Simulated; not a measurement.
# CH₇FOSi₂: single points with varied inputs

Aim: run CH₇FOSi₂ under a spread of inputs, and see what each costs and gives.

Program: an electronic-structure code, Gaussian basis. Level of theory: the settings change from run to run. These are calculated values, not measurements.

## Step 1: The relaxed structure

An earlier PBE0-D4 in a triple-zeta def2 set relaxation fixed the geometry.

SMILES `CO[SiH](F)[SiH3]`, 12 atoms, charge 0, spin multiplicity 1.

Atoms are counted from 1 here; the program's logs count them from 0.

Bond lengths: C1–O2 1.413 Å, C1–H6 1.096 Å, C1–H7 1.091 Å, C1–H8 1.093 Å, O2–Si3 1.629 Å, Si3–F4 1.605 Å, Si3–Si5 2.338 Å, Si3–H9 1.490 Å, Si5–H10 1.487 Å, Si5–H11 1.487 Å, Si5–H12 1.486 Å. Angles: O2–C1–H6 111.5°, O2–C1–H7 108.3°, O2–C1–H8 110.6°, H6–C1–H7 108.7°, H6–C1–H8 108.8°, H7–C1–H8 108.9°, C1–O2–Si3 125.1°, O2–Si3–F4 110.5°, O2–Si3–Si5 106.9°, O2–Si3–H9 109.5°, F4–Si3–Si5 109.4°, F4–Si3–H9 105.0°, Si5–Si3–H9 115.6°, Si3–Si5–H10 109.4°, Si3–Si5–H11 109.9°, Si3–Si5–H12 110.3°, H10–Si5–H11 108.7°, H10–Si5–H12 109.4° and more.

## Step 2: RPBE/6-31G*

Options: finite nuclei, D3(BJ) dispersion, the search for lower states set to light.

Input file in.yaml:

```yaml
crystal:
  periodic: [false, false, false]
  atoms:
    - {symbol: C, position_ang: [-1.618480, 0.307735, 1.583000]}
    - {symbol: O, position_ang: [-0.906509, 0.257598, 0.363549]}
    - {symbol: Si, position_ang: [0.550366, -0.440876, 0.158446]}
    - {symbol: F, position_ang: [0.428320, -2.036786, 0.271978]}
    - {symbol: Si, position_ang: [1.281286, 0.132759, -1.986860]}
    - {symbol: H, position_ang: [-0.946705, 0.465215, 2.434576]}
    - {symbol: H, position_ang: [-2.322648, 1.139596, 1.534980]}
    - {symbol: H, position_ang: [-2.176518, -0.619314, 1.740718]}
    - {symbol: H, position_ang: [1.454257, -0.043898, 1.273934]}
    - {symbol: H, position_ang: [1.467757, 1.606073, -2.066967]}
    - {symbol: H, position_ang: [2.582421, -0.529378, -2.271090]}
    - {symbol: H, position_ang: [0.283353, -0.293724, -3.002364]}
basis:
  gaussian: {orbitals: "6-31G*", nuclear_model: gaussian}
hamiltonian: {xc: {name: RPBE}, dispersion: d3bj}
scf: {lower_state_search: light}
output: {forces: true}
```

Run with:

```
$ dft run in.yaml --threads 4 --pin off --events-out ev --progress --plain --max-ram 10444MiB
```

The program printed:

```text
Functional definition: RPBE
  name "RPBE"
  cite "Hammer, Hansen & Nørskov, Phys. Rev. B 59, 7413 (1999) doi:10.1103/PhysRevB.59.7413"
  cite "Perdew, Burke & Ernzerhof, Phys. Rev. Lett. 77, 3865 (1996) doi:10.1103/PhysRevLett.77.3865"
  parameter kappa = 0.804
  parameter beta = 0.06672455060314922
  exchange = rpbe_x(kappa = kappa, mu = beta*pi^2/3)
  correlation = pbe_c(beta = beta)
1154 factors; their error is unknown
mean field evaluation 1: about -21663.3145 eV, gradient 5.6e1 eV
mean field evaluation 2: about -21642.4776 eV, gradient 1.2e2 eV
mean field evaluation 4: about -21669.1975 eV, gradient 8.7e0 eV
mean field evaluation 8: about -21669.3231 eV, gradient 1.6e-1 eV
mean field evaluation 16: about -21669.2235 eV, gradient 7.6e-5 eV
mean field -21669.22350973 eV, -796.3292760554 hartree, gradient 1.9e-5 eV, S^2 0.000000; 0 other end points of the search recorded, 0 dependent functions left out
the calculation of the forces begins
reference -21669.22354926 eV, -796.3292775081 hartree; 29, 29 occupied and 68, 68 virtual orbitals, 1154 factors
Total energy: -21670.61720249 eV, -796.3804933194 hartree
Atom 0 at    -1.618480     0.307735     1.583000 Å, force    -0.002835    -0.023882     0.252542 eV/Å
Atom 1 at    -0.906509     0.257598     0.363549 Å, force    -0.722129     0.584424    -0.645138 eV/Å
Atom 2 at     0.550366    -0.440876     0.158446 Å, force     0.838045     0.493146    -0.352724 eV/Å
Atom 3 at     0.428320    -2.036786     0.271978 Å, force    -0.062599    -1.246422     0.056279 eV/Å
Atom 4 at     1.281286     0.132759    -1.986860 Å, force    -0.149842    -0.050193     0.424926 eV/Å
Atom 5 at    -0.946705     0.465215     2.434576 Å, force     0.236688     0.043164     0.305822 eV/Å
Atom 6 at    -2.322648     1.139596     1.534980 Å, force    -0.261220     0.297876    -0.007696 eV/Å
Atom 7 at    -2.176518    -0.619314     1.740718 Å, force    -0.197263    -0.330546     0.065358 eV/Å
Atom 8 at     1.454257    -0.043898     1.273934 Å, force     0.215997     0.151994     0.206498 eV/Å
Atom 9 at     1.467757     1.606073    -2.066967 Å, force     0.037043     0.259943    -0.044881 eV/Å
Atom 10 at     2.582421    -0.529378    -2.271090 Å, force     0.230736    -0.112678    -0.067821 eV/Å
Atom 11 at     0.283353    -0.293724    -3.002364 Å, force    -0.162621    -0.066828    -0.193163 eV/Å
Dipole moment:    -0.089499     0.185871     0.227982 e Å
```

Run time: 1.1 s. Hardware: 4 threads of Arm Neoverse V1, shared host.

Largest force 1.249 eV/Å, dipole 1.48 D.

## Step 3: r2SCAN/STO-3G

Set apart from the defaults: charge -1, multiplicity 2.

Changes to in.yaml since step 2:

```diff
@@ -16,5 +16,5 @@
 basis:
-  gaussian: {orbitals: "6-31G*", nuclear_model: gaussian}
-hamiltonian: {xc: {name: RPBE}, dispersion: d3bj}
-scf: {lower_state_search: light}
-output: {forces: true}
+  gaussian: {orbitals: STO-3G}
+total_charge: -1
+magnetization: {spin_polarized: true, initial_magnetization: 1}
+hamiltonian: {xc: {name: r2SCAN}}
```

The command is unchanged.

The program printed:

```text
Functional definition: r2SCAN
  name "r2SCAN"
  cite "Furness, Kaplan, Ning, Perdew & Sun, J. Phys. Chem. Lett. 11, 8208 (2020) doi:10.1021/acs.jpclett.0c02405"
  cite "Furness, Kaplan, Ning, Perdew & Sun, J. Phys. Chem. Lett. 11, 9248 (2020) doi:10.1021/acs.jpclett.0c03077"
  parent r2scan
  parameter k0 = 0.174
  parameter k1 = 0.065
  parameter a1 = 4.9479
  exchange = r2scan_x(k0 = k0, k1 = k1, a1 = a1)
  correlation = r2scan_c
501 factors; integrals over basis functions are off by at most 3.6e-5 eV
mean field evaluation 1: about -21392.2325 eV, gradient 1.8e1 eV
mean field evaluation 2: about -21391.8106 eV, gradient 2.1e1 eV
mean field evaluation 4: about -21395.8511 eV, gradient 2.2e0 eV
mean field evaluation 8: about -21395.8275 eV, gradient 1.3e-1 eV
mean field evaluation 16: about -21395.8277 eV, gradient 1.2e-4 eV
mean field -21395.82772577 eV, -786.2821663091 hartree, gradient 2.0e-5 eV, S^2 0.751888; 0 other end points of the search recorded, 0 dependent functions left out
reference -21395.82773375 eV, -786.2821666025 hartree; 30, 29 occupied and 10, 11 virtual orbitals, 501 factors
Total energy: -21395.82773375 eV, -786.2821666025 hartree
```

Wall time 1.9 s (4 threads of Arm Neoverse V1, shared host).

⟨S²⟩ 0.752.

## Step 4: revPBE/6-31++G**

Set apart from the defaults: atoms shaken by 0.03 Å, a point charge of 1.00 e beside it, D4 dispersion, the search for lower states set to light.

Input file in.yaml:

```yaml
crystal:
  periodic: [false, false, false]
  atoms:
    - {symbol: C, position_ang: [-1.608125, 0.263214, 1.660109]}
    - {symbol: O, position_ang: [-0.899842, 0.258012, 0.346540]}
    - {symbol: Si, position_ang: [0.573224, -0.490916, 0.165301]}
    - {symbol: F, position_ang: [0.357874, -2.077850, 0.238728]}
    - {symbol: Si, position_ang: [1.326756, 0.176464, -2.007344]}
    - {symbol: H, position_ang: [-0.915437, 0.431661, 2.383824]}
    - {symbol: H, position_ang: [-2.427604, 1.159759, 1.547172]}
    - {symbol: H, position_ang: [-2.186284, -0.580994, 1.770180]}
    - {symbol: H, position_ang: [1.511207, -0.019041, 1.283999]}
    - {symbol: H, position_ang: [1.438022, 1.570497, -2.054183]}
    - {symbol: H, position_ang: [2.581478, -0.508920, -2.254397]}
    - {symbol: H, position_ang: [0.311430, -0.295739, -2.972296]}
basis:
  gaussian: {orbitals: "6-31++G**", point_charges: [{charge: 1.00, position_ang: [7.517, 0.573, 0.701]}]}
hamiltonian: {xc: {name: revPBE}, dispersion: d4}
scf: {lower_state_search: light}
```

Launched as before.

The program printed:

```text
Functional definition: revPBE
  name "revPBE"
  cite "Zhang & Yang, Phys. Rev. Lett. 80, 890 (1998) doi:10.1103/PhysRevLett.80.890"
  cite "Perdew, Burke & Ernzerhof, Phys. Rev. Lett. 77, 3865 (1996) doi:10.1103/PhysRevLett.77.3865"
  parameter kappa = 1.245
  parameter beta = 0.06672455060314922
  exchange = pbe_x(kappa = kappa, mu = beta*pi^2/3)
  correlation = pbe_c(beta = beta)
1406 factors; their error is unknown
mean field evaluation 1: about -21656.7582 eV, gradient 6.6e1 eV
mean field evaluation 2: about -21608.9721 eV, gradient 1.6e2 eV
mean field evaluation 4: about -21665.6046 eV, gradient 1.6e1 eV
mean field evaluation 8: about -21666.0131 eV, gradient 9.0e-2 eV
mean field evaluation 16: about -21665.9551 eV, gradient 2.8e-5 eV
mean field -21665.95512463 eV, -796.2091651184 hartree, gradient 2.8e-5 eV, S^2 0.000000; 0 other end points of the search recorded, 0 dependent functions left out
reference -21665.95524470 eV, -796.2091695309 hartree; 29, 29 occupied and 116, 116 virtual orbitals, 1406 factors
Total energy: -21666.66972576 eV, -796.2354262256 hartree
```

Run time: 1.4 s. Hardware: 4 threads of Arm Neoverse V1, shared host.

## Step 5: B97M-V/aug-cc-pVTZ

Input file in.yaml:

```yaml
crystal:
  periodic: [false, false, false]
  atoms:
    - {symbol: C, position_ang: [-1.618480, 0.307735, 1.583000]}
    - {symbol: O, position_ang: [-0.906509, 0.257598, 0.363549]}
    - {symbol: Si, position_ang: [0.550366, -0.440876, 0.158446]}
    - {symbol: F, position_ang: [0.428320, -2.036786, 0.271978]}
    - {symbol: Si, position_ang: [1.281286, 0.132759, -1.986860]}
    - {symbol: H, position_ang: [-0.946705, 0.465215, 2.434576]}
    - {symbol: H, position_ang: [-2.322648, 1.139596, 1.534980]}
    - {symbol: H, position_ang: [-2.176518, -0.619314, 1.740718]}
    - {symbol: H, position_ang: [1.454257, -0.043898, 1.273934]}
    - {symbol: H, position_ang: [1.467757, 1.606073, -2.066967]}
    - {symbol: H, position_ang: [2.582421, -0.529378, -2.271090]}
    - {symbol: H, position_ang: [0.283353, -0.293724, -3.002364]}
basis:
  gaussian: {orbitals: aug-cc-pVTZ}
hamiltonian: {xc: {name: B97M-V}}
```

The command is unchanged.

The program printed:

```text
Functional definition: B97M-V
  name "B97M-V"
  cite "Mardirossian & Head-Gordon, J. Chem. Phys. 142, 074111 (2015) doi:10.1063/1.4907719"
  cite "Becke, J. Chem. Phys. 107, 8554 (1997) doi:10.1063/1.475007"
  cite "Vydrov & Van Voorhis, J. Chem. Phys. 133, 244103 (2010) doi:10.1063/1.3521275"
  # Of w^i u^j: cxij and so on, Table III.
  parameter cx00 = 1.000
  parameter cx01 = 1.308
  parameter cx02 = 1.901
  parameter cx10 = 0.416
  parameter cx11 = 3.070
  parameter css00 = 1.000
  parameter css02 = -1.855
  parameter css10 = -5.668
  parameter css32 = -20.497
  parameter css42 = -20.364
  parameter cos00 = 1.000
  parameter cos01 = 1.573
  parameter cos03 = -6.298
  parameter cos10 = 2.535
  parameter cos32 = -6.427
  parameter b = 6.0
  parameter c = 0.01
  gx(w, u) = cx00 + cx01*u + cx02*u^2 + (cx10 + cx11*u)*w
  gss(w, u) = css00 + css02*u^2 + css10*w + (css32*w^3 + css42*w^4)*u^2
  gos(w, u) = cos00 + cos01*u + cos03*u^3 + cos10*w + cos32*w^3*u^2
  exchange = spin_sum(e_x_unif_s*gx(b97_w, b97_u_x))
  correlation = spin_sum(e_c_pw_mod_same_spin*gss(b97_w, b97_u_same))
      + integral(e_c_pw_mod_opposite_spin*gos(b97_w_opposite, b97_u_opposite)) + vv10(b, c)
1738 factors; their error is unknown
mean field evaluation 1: about -21662.3572 eV, gradient 6.4e1 eV
mean field evaluation 2: about -21640.9812 eV, gradient 1.2e2 eV
mean field evaluation 4: about -21670.0561 eV, gradient 8.9e0 eV
mean field evaluation 8: about -21670.1910 eV, gradient 3.1e-1 eV
mean field evaluation 16: about -21670.1540 eV, gradient 3.6e-4 eV
mean field -21670.15399744 eV, -796.3634708480 hartree, gradient 3.5e-5 eV, S^2 0.000000; 0 other end points of the search recorded, 0 dependent functions left out
reference -21670.15410678 eV, -796.3634748663 hartree; 29, 29 occupied and 370, 370 virtual orbitals, 1738 factors
Total energy: -21670.15410678 eV, -796.3634748663 hartree
```

Run time: 21 s. Hardware: 4 threads of Arm Neoverse V1, shared host; peak memory 0.93 GiB.

## Step 6: BHLYP/cc-pVTZ-DK

Set apart from the defaults: D4 dispersion, high accuracy.

Changes to in.yaml since step 5:

```diff
@@ -16,3 +16,4 @@
 basis:
-  gaussian: {orbitals: aug-cc-pVTZ}
-hamiltonian: {xc: {name: B97M-V}}
+  gaussian: {orbitals: cc-pVTZ-DK}
+hamiltonian: {xc: {name: BHLYP}, dispersion: d4}
+accuracy: high
```

Same command.

The program printed:

```text
Functional definition: BHLYP
  name "BHLYP"
  cite "Becke, J. Chem. Phys. 98, 1372 (1993) doi:10.1063/1.464304"
  cite "Becke, Phys. Rev. A 38, 3098 (1988) doi:10.1103/PhysRevA.38.3098"
  cite "Lee, Yang & Parr, Phys. Rev. B 37, 785 (1988) doi:10.1103/PhysRevB.37.785"
  parameter a = 0.5
  exchange = (1 - a)*b88_x + a*exact_x
  correlation = lyp_c
4609 factors; integrals over basis functions are off by at most 2.0e-8 eV
mean field evaluation 1: about -21705.8221 eV, gradient 5.0e1 eV
mean field evaluation 2: about -21704.8722 eV, gradient 5.7e1 eV
mean field evaluation 4: about -21710.0076 eV, gradient 2.2e0 eV
mean field evaluation 8: about -21710.2238 eV, gradient 2.7e-1 eV
mean field evaluation 16: about -21710.2240 eV, gradient 6.1e-5 eV
mean field -21710.22403055 eV, -797.8360174045 hartree, gradient 8.4e-8 eV, S^2 0.000000; 0 other end points of the search recorded, 0 dependent functions left out
reference -21710.22406599 eV, -797.8360187066 hartree; 29, 29 occupied and 227, 227 virtual orbitals, 4609 factors
Total energy: -21710.53211658 eV, -797.8473393571 hartree
Relativity: scalar
```

It took 17 s on 4 threads of Arm Neoverse V1, shared host; peak memory 1.9 GiB.

(Part 1 of 2 ends here.)
